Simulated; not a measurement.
**Sr (Fm-3m): relaxations under a series of pressures**

How does Sr (Fm-3m) give way under pressure? The task is relaxations under a series of pressures, for Sr (Fm-3m).

Program: an electronic-structure code, driven from Python. Level of theory: DFT PBE, plane waves, PAW. These are calculated values, not measurements.

## Step 1: Starting point

The structure is cubic, space group Fm-3m (No. 225). Conventional cell: a = 6.085 Å, b = 6.085 Å, c = 6.085 Å, α = 90.00°, β = 90.00°, γ = 90.00°. Around Sr (site symmetry m-3m) lie 12 Sr at 4.30 Å.

No structure file is read: the coordinates are typed or built in the script.

## Step 2: The script

The input, compress_sr.py:

```python
'''Volume and enthalpy of Sr against pressure.'''

import dft
import numpy as np

def edges_and_angles(cell):
    cell = np.asarray(cell)
    a, b, c = np.linalg.norm(cell, axis=1)
    cosines = cell[1] @ cell[2] / (b * c), cell[0] @ cell[2] / (a * c), cell[0] @ cell[1] / (a * b)
    return (a, b, c, *np.degrees(np.arccos(cosines)))


def main() -> None:
    sr = (
        dft.Lattice.of((0.0, 3.04235, 3.04235), (3.04235, 0.0, 3.04235), (3.04235, 3.04235, 0.0))
        .atom('Sr', (0.0, 0.0, 0.0))
    )

    calculation = (
        sr.calculation()
        .functional(dft.Functional.PBE)
        .kpoints(9, center='gamma')
        .occupations(dft.OccupationsMethod.FERMI_DIRAC, width=0.15)
    )

    # H = F + PV, with 1 GPa A^3 = 1/160.21766 eV
    rows = []
    for pressure in [0, 10, 20, 30, 40]:
        out = calculation.relax(cell=True, pressure=pressure).run(threads=1, backend='cpu')
        cell = out.lattice.cell_ang
        n_atoms = len(out.lattice.sites)
        volume = abs(np.linalg.det(cell)) / n_atoms
        enthalpy = out.report['free_energy_ev'] / n_atoms + pressure * volume / 160.21766
        rows.append((pressure, volume, enthalpy, *edges_and_angles(cell)))
        print(f'{pressure} GPa done: {volume:.4f} A^3/atom')

    print(' P (GPa)  V (A^3/atom)  H (eV/atom)     a       b       c')
    for row in rows:
        print('{:8.1f} {:12.4f} {:14.5f} {:7.4f} {:7.4f} {:7.4f}'.format(*row[:6]))
    p, v = np.array([row[0] for row in rows], float), np.array([row[1] for row in rows])
    print('mean bulk modulus between rows (GPa):', np.round(-np.diff(p) / np.diff(np.log(v)), 1))


if __name__ == '__main__':
    main()
```

## Step 3: Launch

The run is started by

```sh
> python compress_sr.py
```

Output:

```text
DeckWarning: basis.ecutwfc = 420 eV, auto-derived from the records' recommended cutoffs: set by Sr (normal level)
0 GPa done: 55.2026 A^3/atom
10 GPa done: 35.5845 A^3/atom
20 GPa done: 28.5007 A^3/atom
30 GPa done: 24.3943 A^3/atom
40 GPa done: 21.5875 A^3/atom
 P (GPa)  V (A^3/atom)  H (eV/atom)     a       b       c
     0.0      55.2026    -3544.26904  4.2739  4.2739  4.2739
    10.0      35.5845    -3541.59049  3.6920  3.6920  3.6920
    20.0      28.5007    -3539.61215  3.4287  3.4287  3.4287
    30.0      24.3943    -3537.97294  3.2554  3.2554  3.2554
    40.0      21.5875    -3536.54371  3.1254  3.1254  3.1254
mean bulk modulus between rows (GPa): [22.8 45.  64.3 81.8]
```

(Warnings from the package without file and line.)

Wall time 26 s (1 thread of Arm Neoverse V2, shared host); peak memory 0.38 GiB.

## Step 4: What each run gave

From the records of these 5 runs:

```tsv
run	pressure asked (GPa)	energy from run 1 (meV/atom)	final volume (Å³/atom)	pressure (GPa)	SCF cycles in all	CPU time (s)
1	0	0.00	55.20	0.00	16	2.7
2	10	457.55	35.58	10.00	32	4.8
3	20	1099.15	28.50	20.00	38	5.4
4	30	1728.38	24.39	29.96	39	5.5
5	40	2335.78	21.59	39.99	48	6.8
```

Energies are free energies F = E - TS of the smeared occupations. 

## Step 5: Path of the relaxation of run 1

Step by step:

| step | energy from step 1 (eV/cell) | largest force component (eV/Å) | pressure (GPa) | volume (Å³) |
| --- | --- | --- | --- | --- |
| 1 | 0.0000 | 0.0000 | -0.23 | 56.32 |
| 2 | -0.0004 | 0.0000 | -0.15 | 55.96 |
| 3 | -0.0008 | 0.0000 | 0.00 | 55.20 |
| 4 | -0.0008 | 0.0000 | 0.00 | 55.20 |

Step 1 is the start. Step 4 repeats the geometry before it on a plane-wave basis chosen anew for that cell, so its energy need not be comparable with the rows above.

Lengths and angles in the start's conventional setting:

«Before» is this run's own start.

|  | before | after | change |
| --- | --- | --- | --- |
| a (Å) | 6.085 | 6.044 | -0.7 % |
| b (Å) | 6.085 | 6.044 | -0.7 % |
| c (Å) | 6.085 | 6.044 | -0.7 % |
| volume (Å³/atom) | 56.32 | 55.20 | -2.0 % |
| shortest distance (Å) | 4.303 | 4.274 | -0.7 % |
| space group (0.01 Å) | Fm-3m | Fm-3m | same |

Forces and stress were held to the start's 48 operations: a distortion of lower symmetry was not tested.

## Step 6: Path of the relaxation of run 5

The steps of the relaxation:

| step | energy from step 1 (eV/cell) | largest force component (eV/Å) | pressure (GPa) | volume (Å³) |
| --- | --- | --- | --- | --- |
| 1 | 0.0000 | 0.0000 | -0.23 | 56.32 |
| 2 | 0.0354 | 0.0000 | 1.88 | 48.48 |
| 3 | 0.1865 | 0.0000 | 5.28 | 41.40 |
| 4 | 0.5013 | 0.0000 | 10.73 | 34.89 |
| 5 | 1.0087 | 0.0000 | 18.66 | 29.24 |
| 6 | 1.7568 | 0.0000 | 30.44 | 24.24 |
| 7 | 2.4082 | 0.0000 | 41.32 | 21.30 |
| 8 | 2.3275 | 0.0000 | 39.87 | 21.62 |
| 9 | 2.3348 | 0.0000 | 40.00 | 21.59 |
| 10 | 2.3350 | 0.0000 | 39.99 | 21.59 |

Step 1 is the start. Step 10 repeats the geometry before it on a plane-wave basis chosen anew for that cell, so its energy need not be comparable with the rows above.

Lengths and angles in the start's conventional setting:

«Before» is this run's own start.

|  | before | after | change |
| --- | --- | --- | --- |
| a (Å) | 6.085 | 4.420 | -27.4 % |
| b (Å) | 6.085 | 4.420 | -27.4 % |
| c (Å) | 6.085 | 4.420 | -27.4 % |
| volume (Å³/atom) | 56.32 | 21.59 | -61.7 % |
| shortest distance (Å) | 4.303 | 3.125 | -27.4 % |
| space group (0.01 Å) | Fm-3m | Fm-3m | same |

The run keeps the 48 symmetry operations of the start, so it could not have lowered the symmetry.

Under a set pressure the enthalpy E + pV is minimised, so E itself may rise.

## Step 7: Results

| quantity | value |
| --- | --- |
| bulk modulus between neighbouring pressures | 22.8 to 81.8 GPa |
| runs compared | 5 |
| range of energy | 2335.78 meV/atom |

In words: The crystal stiffens as it is compressed. The volume falls from 55.20 Å³ an atom at 0 GPa to 21.59 at 40 GPa, by 60.9 %. Between 0 and 10 GPa, -V dP/dV is about 23 GPa, a mean over that step. In run 1, over 2 moves the cell shrank by 2.0 % in volume, and the space group stayed Fm-3m. In run 5, over 8 moves the cell shrank by 61.7 % in volume under the 40 GPa asked, and the space group stayed Fm-3m. Reading the output:
- At a fixed pressure a relaxation lowers the enthalpy F + PV, while F alone can rise.
- The smearing is wide enough that free energy and stress hold a thermal part of the electrons.
- Symmetry holds the cell in this phase, so another phase that may be stable under pressure is not reached.
